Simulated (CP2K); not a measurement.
## TeAs under changes of volume

One of the cells (26.136 Å³/atom); the others are scaled copies at fixed shape and fractional positions:

```
CELL_PARAMETERS angstrom
4.19691 0.00000 0.00000
2.09846 3.63463 0.00000
2.09846 1.21154 3.42677
ATOMIC_POSITIONS crystal
Te 0.50000 0.50000 0.50000
As 0.00000 0.00000 0.00000
```

The cell comes from a database or a generator and needn't be the stable form of this composition.

| Property | Result |
| --- | --- |
| Program | CP2K 2026.2 |
| Functional | r2SCAN |
| Potentials or basis | POTENTIAL_UZH Te GTH-SCAN-q6, As GTH-SCAN-q5; TZVP-MOLOPT-SCAN-GTH basis |
| Density cutoff | 9184 eV |
| k mesh | 8 × 8 × 8 |
| Occupations | fermi-dirac, width 0.05 eV |
| Spin | no spin polarisation |

```csv
volume (Å³/atom),energy over the lowest point (meV/atom),pressure (GPa)
24.568,10.67,3.2
25.091,?,?
25.614,0.00,0.2
26.136,1.56,-1.1
26.659,7.15,-2.3
27.182,16.39,-3.4
27.705,28.91,-4.3
```

**Question.** What does the run at 25.091 Å³/atom give?

**Answer.** Energy over the lowest point 2.89 meV/atom; pressure 1.6 GPa.

Worked out: A Birch-Murnaghan fit of order 3 (a polynomial in V^(-2/3)) to the other rows has its minimum at 25.68 Å³/atom with B0 = V·E''(V) = 66 GPa and B' = 3.9. It gives 2.87 meV/atom at 25.091 Å³/atom, against the run's 2.89, and -dE/dV = 1.6 GPa, against 1.6.

Energies are extrapolated to zero smearing.

Caveats: the basis of atomic orbitals isn't converged, which shifts pressures, moduli and gaps.

Timing: 7 timed runs behind this (r2SCAN single point; inputs of 2 atoms) took 19 to 30 s of wall time each (median 27 s), on one thread of Arm Neoverse V2. Launch command: `OMP_NUM_THREADS=1 cp2k.psmp -i teas_eos.inp -o teas_eos.out`. The hosts were shared with other jobs.
